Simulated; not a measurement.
# MoOF4: one molecule under many settings

How do the results and run time of MoOF4 respond when the settings are drawn wide?

Method: the settings change from run to run; program: unnamed code, Gaussian basis.

### Step 1. The relaxed structure

The structure was relaxed beforehand with PBE0-D4 in a triple-zeta def2 set. Mo takes a core potential in def2 sets; no spin-orbit term is included.

SMILES `[O]=[Mo]([F])([F])([F])[F]`, 6 atoms, charge 0, spin multiplicity 1.

Atoms are counted from 1 here; the program's logs count them from 0.

Bond lengths: O1–Mo2 1.668 Å, Mo2–F3 1.807 Å, Mo2–F4 1.807 Å, Mo2–F5 1.807 Å, Mo2–F6 1.904 Å. Angles: O1–Mo2–F3 94.2°, O1–Mo2–F4 94.3°, O1–Mo2–F5 94.2°, O1–Mo2–F6 179.9°, F3–Mo2–F4 119.4°, F3–Mo2–F5 119.5°, F3–Mo2–F6 85.8°, F4–Mo2–F5 119.4°, F4–Mo2–F6 85.8°, F5–Mo2–F6 85.8°.

### Step 2. wB97/def2-TZVPP

Options: atoms shaken by 0.15 Å, high accuracy.

in.yaml reads:

```yaml
crystal:
  periodic: [false, false, false]
  atoms:
    - {symbol: O, position_ang: [1.480120, -0.667015, -1.018429]}
    - {symbol: Mo, position_ang: [-0.007565, -0.140373, -0.077960]}
    - {symbol: F, position_ang: [-0.390847, -1.544134, 0.495705]}
    - {symbol: F, position_ang: [-0.741694, 0.925226, -1.604926]}
    - {symbol: F, position_ang: [1.265840, 0.796313, 1.251437]}
    - {symbol: F, position_ang: [-1.290279, 0.540976, 0.932367]}
basis:
  gaussian: {orbitals: def2-TZVPP}
hamiltonian: {xc: {name: wB97}}
accuracy: high
output: {forces: true}
```

On the command line:

```console
$ dft run in.yaml --threads 4 --pin off --events-out ev --progress --plain --max-ram 10444MiB
```

Log:

```text
Functional definition: wB97
  name "wB97"
  cite "Chai & Head-Gordon, J. Chem. Phys. 128, 084106 (2008) doi:10.1063/1.2834918"
  cite "Becke, J. Chem. Phys. 107, 8554 (1997) doi:10.1063/1.475007"
  parameter omega = 0.4/bohr
  parameter cx1 = 1.13116
  parameter cx2 = -2.74915
  parameter cx3 = 12.0900
  parameter cx4 = -5.71642
  parameter css1 = -2.55352
  parameter css2 = 11.8926
  parameter css3 = -26.9452
  parameter css4 = 17.0927
  parameter cos1 = 3.99051
  parameter cos2 = -17.0066
  parameter cos3 = 1.07292
  parameter cos4 = 8.88211
  # The coefficients of nought are those of the uniform gas.
  exchange = spin_sum(e_x_unif_sr(omega)*poly(b97_u_x, 1, cx1, cx2, cx3, cx4)) + exact_x_lr(omega)
  correlation = spin_sum(e_c_pw_same_spin*poly(b97_u_same, 1, css1, css2, css3, css4))
      + integral(e_c_pw_opposite_spin*poly(b97_u_opposite, 1, cos1, cos2, cos3, cos4))
3648 factors; integrals over basis functions are off by at most 5.6e-8 eV
620 factors; integrals over basis functions are off by at most 1.6e-9 eV
mean field evaluation 1: about -14752.8778 eV, gradient 1.1e2 eV
mean field evaluation 2: about -14480.5272 eV, gradient 3.6e2 eV
mean field evaluation 4: about -14771.9332 eV, gradient 4.9e1 eV
mean field evaluation 8: about -14775.6353 eV, gradient 5.3e-1 eV
mean field evaluation 16: about -14775.6398 eV, gradient 1.1e-2 eV
mean field evaluation 32: about -14775.6398 eV, gradient 2.1e-6 eV
mean field -14775.63976971 eV, -542.9947462485 hartree, gradient 9.5e-8 eV, S^2 0.000000; 0 other end points of the search recorded, 0 dependent functions left out
the calculation of the forces begins
reference -14775.63976764 eV, -542.9947461725 hartree; 29, 29 occupied and 182, 182 virtual orbitals, 3648 factors
Total energy: -14775.63976764 eV, -542.9947461725 hartree
Atom 0 at     1.480120    -0.667015    -1.018429 Å, force    -5.545439     1.847285     3.261626 eV/Å
Atom 1 at    -0.007565    -0.140373    -0.077960 Å, force    13.535990    13.067980    -9.793989 eV/Å
Atom 2 at    -0.390847    -1.544134     0.495705 Å, force    -3.613695   -12.762909     4.467038 eV/Å
Atom 3 at    -0.741694     0.925226    -1.604926 Å, force     0.884969    -2.207484     2.642779 eV/Å
Atom 4 at     1.265840     0.796313     1.251437 Å, force    -2.661633    -1.767656    -2.470608 eV/Å
Atom 5 at    -1.290279     0.540976     0.932367 Å, force    -2.600192     1.822785     1.893155 eV/Å
Dipole moment:    -0.467933    -0.605318     0.114857 e Å
```

Wall time 28 s (4 threads of Arm Neoverse V1, shared host); peak memory 1.5 GiB.

Largest force 21.211 eV/Å, dipole 3.72 D.

### Step 3. wB97X/def2-SVPD

Options: atoms shaken by 0.15 Å, density fitting with def2-universal-jkfit.

in.yaml reads:

```yaml
crystal:
  periodic: [false, false, false]
  atoms:
    - {symbol: O, position_ang: [1.475515, -0.488861, -0.949951]}
    - {symbol: Mo, position_ang: [0.208405, -0.199386, -0.200735]}
    - {symbol: F, position_ang: [-0.619157, -1.636864, 0.451686]}
    - {symbol: F, position_ang: [-0.808800, 0.823332, -1.659912]}
    - {symbol: F, position_ang: [1.345610, 0.949099, 1.181900]}
    - {symbol: F, position_ang: [-1.584666, 0.358080, 1.033657]}
basis:
  gaussian: {orbitals: def2-SVPD, fitting: {mean_field: def2-universal-jkfit}}
hamiltonian: {xc: {name: wB97X}}
output: {forces: true}
```

The command is unchanged.

Log:

```text
Functional definition: wB97X
  name "wB97X"
  cite "Chai & Head-Gordon, J. Chem. Phys. 128, 084106 (2008) doi:10.1063/1.2834918"
  cite "Becke, J. Chem. Phys. 107, 8554 (1997) doi:10.1063/1.475007"
  parameter omega = 0.3/bohr
  parameter cx = 0.157706
  parameter cx1 = 0.726479
  parameter cx2 = 1.04760
  parameter cx3 = -5.70635
  parameter cx4 = 13.2794
  parameter css1 = -4.33879
  parameter css2 = 18.2308
  parameter css3 = -31.7430
  parameter css4 = 17.2901
  parameter cos1 = 2.37031
  parameter cos2 = -11.3995
  parameter cos3 = 6.58405
  parameter cos4 = -3.78132
  # The coefficients of nought are those of the uniform gas.
  exchange = spin_sum(e_x_unif_sr(omega)*poly(b97_u_x, 1 - cx, cx1, cx2, cx3, cx4)) + cx*exact_x_sr(omega)
      + exact_x_lr(omega)
  correlation = spin_sum(e_c_pw_same_spin*poly(b97_u_same, 1, css1, css2, css3, css4))
      + integral(e_c_pw_opposite_spin*poly(b97_u_opposite, 1, cos1, cos2, cos3, cos4))
640 factors; integrals over basis functions are off by at most 1.9e-1 eV
640 factors; integrals over basis functions are off by at most 1.0e-5 eV
mean field evaluation 1: about -14737.3863 eV, gradient 1.0e2 eV
mean field evaluation 2: about -14468.9749 eV, gradient 3.2e2 eV
mean field evaluation 4: about -14757.9446 eV, gradient 1.2e1 eV
mean field evaluation 8: about -14758.4299 eV, gradient 8.9e-1 eV
mean field evaluation 16: about -14758.4490 eV, gradient 3.2e-3 eV
mean field -14758.44899069 eV, -542.3629967717 hartree, gradient 6.4e-5 eV, S^2 0.000000; 0 other end points of the search recorded, 0 dependent functions left out
the calculation of the forces begins
reference -14758.44894123 eV, -542.3629949542 hartree; 29, 29 occupied and 120, 120 virtual orbitals, 640 factors
Total energy: -14758.44894123 eV, -542.3629949542 hartree
Atom 0 at     1.475515    -0.488861    -0.949951 Å, force     9.839388    -3.269837    -6.107444 eV/Å
Atom 1 at     0.208405    -0.199386    -0.200735 Å, force   -14.008271     9.728131     8.828709 eV/Å
Atom 2 at    -0.619157    -1.636864     0.451686 Å, force     1.551170    -1.829476    -1.037300 eV/Å
Atom 3 at    -0.808800     0.823332    -1.659912 Å, force     2.606505    -2.491375     2.883655 eV/Å
Atom 4 at     1.345610     0.949099     1.181900 Å, force    -2.494278    -2.599691    -3.035725 eV/Å
Atom 5 at    -1.584666     0.358080     1.033657 Å, force     2.505486     0.462249    -1.531895 eV/Å
Dipole moment:     0.813108    -0.712998    -0.672822 e Å
```

Wall time 5.5 s (4 threads of Arm Neoverse V1, shared host); peak memory 0.41 GiB.

Largest force 19.205 eV/Å, dipole 6.12 D.

### Step 4. PBEsol/x2c-TZVPPall

This run has atoms shaken by 0.15 Å, D3(BJ) with three-body dispersion, the search for lower states set to full.

in.yaml reads:

```yaml
crystal:
  periodic: [false, false, false]
  atoms:
    - {symbol: O, position_ang: [1.267030, -0.257212, -1.040328]}
    - {symbol: Mo, position_ang: [-0.097941, 0.028588, 0.261339]}
    - {symbol: F, position_ang: [-0.455139, -1.925936, 0.427840]}
    - {symbol: F, position_ang: [-0.735314, 0.961786, -1.615653]}
    - {symbol: F, position_ang: [1.012575, 1.054977, 1.120227]}
    - {symbol: F, position_ang: [-1.061206, 0.463534, 0.845888]}
basis:
  gaussian: {orbitals: x2c-TZVPPall}
hamiltonian: {xc: {name: PBEsol}, dispersion: d3bjatm}
scf: {lower_state_search: full}
```

Launched as before.

Log:

```text
Functional definition: PBEsol
  name "PBEsol"
  cite "Perdew et al., Phys. Rev. Lett. 100, 136406 (2008) doi:10.1103/PhysRevLett.100.136406"
  cite "Perdew, Burke & Ernzerhof, Phys. Rev. Lett. 77, 3865 (1996) doi:10.1103/PhysRevLett.77.3865"
  parent pbesol
  exchange = pbesol_x
  correlation = pbesol_c
1306 factors; their error is unknown
mean field evaluation 1: about -122932.9185 eV, gradient 1.1e2 eV
mean field evaluation 2: about -122284.6855 eV, gradient 5.0e2 eV
mean field evaluation 4: about -122854.1817 eV, gradient 2.2e2 eV
mean field evaluation 8: about -122958.0649 eV, gradient 3.5e0 eV
mean field evaluation 16: about -122935.5532 eV, gradient 9.2e1 eV
mean field evaluation 32: about -122957.1921 eV, gradient 4.1e0 eV
mean field evaluation 64: about -122875.1010 eV, gradient 1.6e2 eV
mean field evaluation 96: about -122859.6672 eV, gradient 2.0e2 eV
mean field evaluation 128: about -122958.0950 eV, gradient 1.4e-3 eV
mean field -122958.09504900 eV, -4518.6266490605 hartree, gradient 2.1e-5 eV, S^2 0.000000; 5 other end points of the search recorded, 0 dependent functions left out
reference -122958.09512813 eV, -4518.6266519686 hartree; 43, 43 occupied and 191, 191 virtual orbitals, 1306 factors
Total energy: -122958.14017927 eV, -4518.6283075674 hartree
Relativity: scalar
```

It took 9 s on 4 threads of Arm Neoverse V1, shared host; peak memory 0.41 GiB.

### Step 5. rPW86-PBE/def2-mTZVP

Options: charge -1, multiplicity 2, restricted open-shell orbitals, atoms shaken by 0.08 Å, D3(BJ) dispersion, the search for lower states set to full.

in.yaml reads:

```yaml
crystal:
  periodic: [false, false, false]
  atoms:
    - {symbol: O, position_ang: [1.258958, -0.465189, -0.997052]}
    - {symbol: Mo, position_ang: [0.053061, -0.139473, -0.058221]}
    - {symbol: F, position_ang: [-0.369978, -1.794871, 0.335512]}
    - {symbol: F, position_ang: [-0.669966, 0.888124, -1.460045]}
    - {symbol: F, position_ang: [1.196979, 0.916984, 1.207240]}
    - {symbol: F, position_ang: [-1.351971, 0.459287, 0.878565]}
basis:
  gaussian: {orbitals: def2-mTZVP}
total_charge: -1
magnetization: {spin_polarized: false, initial_magnetization: 1}
hamiltonian: {xc: {name: rPW86-PBE}, dispersion: d3bj}
scf: {lower_state_search: full}
output: {forces: true}
```

Same command.

Log:

```text
Functional definition: rPW86-PBE
  name "rPW86-PBE"
  cite "Murray, Lee & Langreth, J. Chem. Theory Comput. 5, 2754 (2009) doi:10.1021/ct900365q"
  cite "Perdew, Burke & Ernzerhof, Phys. Rev. Lett. 77, 3865 (1996) doi:10.1103/PhysRevLett.77.3865"
  parent pbe
  exchange = rpw86_x
  correlation = pbe_c
1019 factors; their error is unknown
mean field evaluation 1: about -14795.5448 eV, gradient 8.0e1 eV
mean field evaluation 2: about -14562.2748 eV, gradient 3.0e2 eV
mean field evaluation 4: about -14802.6993 eV, gradient 4.7e1 eV
mean field evaluation 8: about -14805.9714 eV, gradient 2.5e0 eV
mean field evaluation 16: about -14795.5448 eV, gradient 8.0e1 eV
mean field evaluation 32: about -14726.3053 eV, gradient 2.0e2 eV
mean field evaluation 64: about -14694.6406 eV, gradient 2.1e2 eV
mean field evaluation 96: about -14805.2479 eV, gradient 5.5e0 eV
mean field evaluation 128: about -14767.7547 eV, gradient 8.5e1 eV
mean field evaluation 160: about -14678.1253 eV, gradient 2.0e2 eV
mean field evaluation 192: about -14668.6243 eV, gradient 2.1e2 eV
mean field evaluation 224: about -14676.9057 eV, gradient 1.9e2 eV
mean field evaluation 256: about -14644.8539 eV, gradient 2.2e2 eV
mean field evaluation 288: about -14626.0729 eV, gradient 2.2e2 eV
mean field evaluation 320: about -14656.1812 eV, gradient 2.0e2 eV
mean field evaluation 352: about -14641.3509 eV, gradient 2.0e2 eV
mean field evaluation 384: about -14606.5875 eV, gradient 2.2e2 eV
mean field evaluation 416: about -14782.3289 eV, gradient 1.1e2 eV
mean field evaluation 448: about -14805.9866 eV, gradient 5.7e-1 eV
mean field evaluation 480: about -14552.0256 eV, gradient 3.5e2 eV
mean field evaluation 512: about -14805.9843 eV, gradient 7.9e-1 eV
mean field evaluation 544: about -14726.0695 eV, gradient 2.0e2 eV
mean field evaluation 576: about -14805.9742 eV, gradient 1.6e0 eV
mean field -14805.98138532 eV, -544.1097800559 hartree, gradient 2.5e-6 eV, S^2 0.750000; 19 other end points of the search recorded, 0 dependent functions left out
the calculation of the forces begins
reference -14805.98155122 eV, -544.1097861526 hartree; 30, 29 occupied and 103, 104 virtual orbitals, 1019 factors
Total energy: -14806.09687396 eV, -544.1140241852 hartree
Atom 0 at     1.258958    -0.465189    -0.997052 Å, force    10.161605    -2.643602    -7.870272 eV/Å
Atom 1 at     0.053061    -0.139473    -0.058221 Å, force    -0.978168     3.842672     3.392453 eV/Å
Atom 2 at    -0.369978    -1.794871     0.335512 Å, force    -2.307157    -6.826022     1.818227 eV/Å
Atom 3 at    -0.669966     0.888124    -1.460045 Å, force    -1.145411     2.096390    -1.956320 eV/Å
Atom 4 at     1.196979     0.916984     1.207240 Å, force     0.195171     1.085503     0.464400 eV/Å
Atom 5 at    -1.351971     0.459287     0.878565 Å, force    -5.926040     2.445058     4.151512 eV/Å
Dipole moment:    -0.042933    -0.400739    -0.041649 e Å
```

Run time: 42 s. Hardware: 4 threads of Arm Neoverse V1, shared host; peak memory 0.45 GiB.

Largest force 13.122 eV/Å.

### Step 6. BLYP/def2-SVPD

Set apart from the defaults: atoms shaken by 0.08 Å, finite nuclei, high accuracy.

in.yaml reads:

```yaml
crystal:
  periodic: [false, false, false]
  atoms:
    - {symbol: O, position_ang: [1.392935, -0.639512, -1.022373]}
    - {symbol: Mo, position_ang: [0.066103, -0.013595, -0.084920]}
    - {symbol: F, position_ang: [-0.311529, -1.618148, 0.289073]}
    - {symbol: F, position_ang: [-0.706687, 0.804079, -1.326827]}
    - {symbol: F, position_ang: [1.072843, 0.784986, 0.981171]}
    - {symbol: F, position_ang: [-1.538320, 0.563789, 1.070217]}
basis:
  gaussian: {orbitals: def2-SVPD, nuclear_model: gaussian}
hamiltonian: {xc: {name: BLYP}}
accuracy: high
```

Same command.

Log:

```text
Functional definition: BLYP
  name "BLYP"
  cite "Becke, Phys. Rev. A 38, 3098 (1988) doi:10.1103/PhysRevA.38.3098"
  cite "Lee, Yang & Parr, Phys. Rev. B 37, 785 (1988) doi:10.1103/PhysRevB.37.785"
  parameter beta = 0.0042
  parameter a = 0.04918
  parameter b = 0.132
  parameter c = 0.2533
  parameter d = 0.349
  exchange = b88_x(beta = beta)
  correlation = lyp_c(a = a, b = b, c = c, d = d)
3054 factors; integrals over basis functions are off by at most 2.6e-9 eV
mean field evaluation 1: about -14741.6905 eV, gradient 1.1e2 eV
mean field evaluation 2: about -14321.7957 eV, gradient 3.5e2 eV
mean field evaluation 4: about -14759.4131 eV, gradient 5.2e1 eV
mean field evaluation 8: about -14763.7119 eV, gradient 1.0e0 eV
mean field evaluation 16: about -14763.7116 eV, gradient 6.5e-4 eV
mean field -14763.71159435 eV, -542.5563938893 hartree, gradient 6.2e-8 eV, S^2 0.000000; 0 other end points of the search recorded, 0 dependent functions left out
reference -14763.71164883 eV, -542.5563958912 hartree; 29, 29 occupied and 120, 120 virtual orbitals, 3054 factors
Total energy: -14763.71164883 eV, -542.5563958912 hartree
```

Wall time 5.5 s (4 threads of Arm Neoverse V1, shared host); peak memory 0.57 GiB.

### Step 7. B2PLYP/def2-TZVPP

This run has atoms shaken by 0.03 Å, the search for lower states set to light.

in.yaml reads:

```yaml
crystal:
  periodic: [false, false, false]
  atoms:
    - {symbol: O, position_ang: [1.426282, -0.523919, -0.999768]}
    - {symbol: Mo, position_ang: [0.076075, -0.006517, -0.042901]}
    - {symbol: F, position_ang: [-0.378862, -1.740263, 0.354824]}
    - {symbol: F, position_ang: [-0.795498, 0.804975, -1.430531]}
    - {symbol: F, position_ang: [1.087957, 0.919134, 1.103250]}
    - {symbol: F, position_ang: [-1.398884, 0.494759, 1.050999]}
basis:
  gaussian: {orbitals: def2-TZVPP}
hamiltonian: {xc: {name: B2PLYP}}
scf: {lower_state_search: light}
output: {forces: true}
```

The command is unchanged.

Log:

```text
Functional definition: B2PLYP
  name "B2PLYP"
  cite "Grimme, J. Chem. Phys. 124, 034108 (2006) doi:10.1063/1.2148954"
  cite "Becke, Phys. Rev. A 38, 3098 (1988) doi:10.1103/PhysRevA.38.3098"
  cite "Lee, Yang & Parr, Phys. Rev. B 37, 785 (1988) doi:10.1103/PhysRevB.37.785"
  parameter a = 0.53
  parameter c = 0.27
  exchange = (1 - a)*b88_x + a*exact_x
  correlation = (1 - c)*lyp_c + c*(mp2_os + mp2_ss)
1439 factors; integrals over basis functions are off by at most 5.7e-4 eV
mean field evaluation 1: about -14736.3691 eV, gradient 1.1e2 eV
mean field evaluation 2: about -14736.6186 eV, gradient 1.1e2 eV
mean field evaluation 4: about -14751.8667 eV, gradient 5.0e1 eV
mean field evaluation 8: about -14755.7481 eV, gradient 1.3e0 eV
mean field evaluation 16: about -14755.7970 eV, gradient 9.6e-3 eV
mean field evaluation 32: about -14685.5366 eV, gradient 1.2e2 eV
mean field evaluation 64: about -14755.7125 eV, gradient 2.5e0 eV
mean field -14755.79698934 eV, -542.2655375200 hartree, gradient 4.5e-6 eV, S^2 0.000000; 2 other end points of the search recorded, 0 dependent functions left out
5 core orbitals not correlated: weight in the atoms' cores, before any rotation towards them, 1.000 or more for the frozen orbitals, at most 0.000 for the correlated occupied ones
reference -14755.79716538 eV, -542.2655439892 hartree; 24, 24 occupied and 182, 182 virtual orbitals, 1439 factors
second order -63.34632595 eV of doubles, -0.00000000 eV of singles
the calculation of the forces begins
Total energy: -14772.90067339 eV, -542.8940863152 hartree
Atom 0 at     1.426282    -0.523919    -0.999768 Å, force    -0.805005     0.424828     0.511450 eV/Å
Atom 1 at     0.076075    -0.006517    -0.042901 Å, force     0.047563    -1.482626    -1.430723 eV/Å
Atom 2 at    -0.378862    -1.740263     0.354824 Å, force     0.018647     0.281752     0.011330 eV/Å
Atom 3 at    -0.795498     0.804975    -1.430531 Å, force     0.148041     0.031193     0.085970 eV/Å
Atom 4 at     1.087957     0.919134     1.103250 Å, force     0.716453     0.717729     0.747065 eV/Å
Atom 5 at    -1.398884     0.494759     1.050999 Å, force    -0.125699     0.027124     0.074908 eV/Å
Dipole moment:     0.236920     0.001997    -0.128801 e Å
```

Wall time 17 s (4 threads of Arm Neoverse V1, shared host); peak memory 0.68 GiB.

Largest force 2.061 eV/Å, dipole 1.30 D.

### Step 8. B2PLYP/cc-pVTZ-DK

Options: charge +1, multiplicity 2, atoms shaken by 0.03 Å.

in.yaml reads:

```yaml
crystal:
  periodic: [false, false, false]
  atoms:
    - {symbol: O, position_ang: [1.387936, -0.457488, -1.008456]}
    - {symbol: Mo, position_ang: [0.059582, -0.050568, -0.106937]}
    - {symbol: F, position_ang: [-0.363221, -1.765277, 0.338948]}
    - {symbol: F, position_ang: [-0.696986, 0.835153, -1.402679]}
    - {symbol: F, position_ang: [1.114752, 0.917865, 1.107528]}
    - {symbol: F, position_ang: [-1.395647, 0.531150, 1.024370]}
basis:
  gaussian: {orbitals: cc-pVTZ-DK}
total_charge: 1
magnetization: {spin_polarized: true, initial_magnetization: 1}
hamiltonian: {xc: {name: B2PLYP}}
output: {forces: true}
```

Launched as before.

Log:

```text
Functional definition: B2PLYP
  name "B2PLYP"
  cite "Grimme, J. Chem. Phys. 124, 034108 (2006) doi:10.1063/1.2148954"
  cite "Becke, Phys. Rev. A 38, 3098 (1988) doi:10.1103/PhysRevA.38.3098"
  cite "Lee, Yang & Parr, Phys. Rev. B 37, 785 (1988) doi:10.1103/PhysRevB.37.785"
  parameter a = 0.53
  parameter c = 0.27
  exchange = (1 - a)*b88_x + a*exact_x
  correlation = (1 - c)*lyp_c + c*(mp2_os + mp2_ss)
1530 factors; integrals over basis functions are off by at most 6.7e-4 eV
mean field evaluation 1: about -123031.6034 eV, gradient 7.7e1 eV
mean field evaluation 2: about -123031.6322 eV, gradient 7.7e1 eV
mean field evaluation 4: about -123047.4716 eV, gradient 2.6e1 eV
mean field evaluation 8: about -123049.6100 eV, gradient 1.0e0 eV
mean field evaluation 16: about -123049.6623 eV, gradient 1.5e-1 eV
mean field evaluation 32: about -123049.6317 eV, gradient 5.9e-1 eV
mean field evaluation 64: about -123049.6691 eV, gradient 3.2e-1 eV
mean field evaluation 96: about -122959.1045 eV, gradient 1.2e2 eV
mean field -123049.67915235 eV, -4521.9923027808 hartree, gradient 9.4e-6 eV, S^2 0.851746; 6 other end points of the search recorded, 0 dependent functions left out
19 core orbitals not correlated: weight in the atoms' cores, before any rotation towards them, 1.000 or more for the frozen orbitals, at most 0.000 for the correlated occupied ones
reference -123049.67930401 eV, -4521.9923083540 hartree; 24, 23 occupied and 184, 185 virtual orbitals, 1530 factors
second order -61.97097855 eV of doubles, -0.00000000 eV of singles
the calculation of the forces begins
Total energy: -123066.41146822 eV, -4522.6072040472 hartree
Relativity: scalar
Atom 0 at     1.387936    -0.457488    -1.008456 Å, force    -1.660410    -0.457537     0.033596 eV/Å
Atom 1 at     0.059582    -0.050568    -0.106937 Å, force     4.210065     0.962079     4.587153 eV/Å
Atom 2 at    -0.363221    -1.765277     0.338948 Å, force    -0.182578     1.314899    -0.342385 eV/Å
Atom 3 at    -0.696986     0.835153    -1.402679 Å, force    -1.175172     0.709907    -1.090218 eV/Å
Atom 4 at     1.114752     0.917865     1.107528 Å, force    -2.303818    -1.440567    -1.695143 eV/Å
Atom 5 at    -1.395647     0.531150     1.024370 Å, force     1.111912    -1.088780    -1.493002 eV/Å
Dipole moment:     0.271172    -0.135325    -0.382053 e Å
```

It took 99 s on 4 threads of Arm Neoverse V1, shared host; peak memory 1.3 GiB.

Largest force 6.300 eV/Å, ⟨S²⟩ 0.852. The spin excess of 0.10 shows a contaminated determinant.

[end of part 1 of 2]
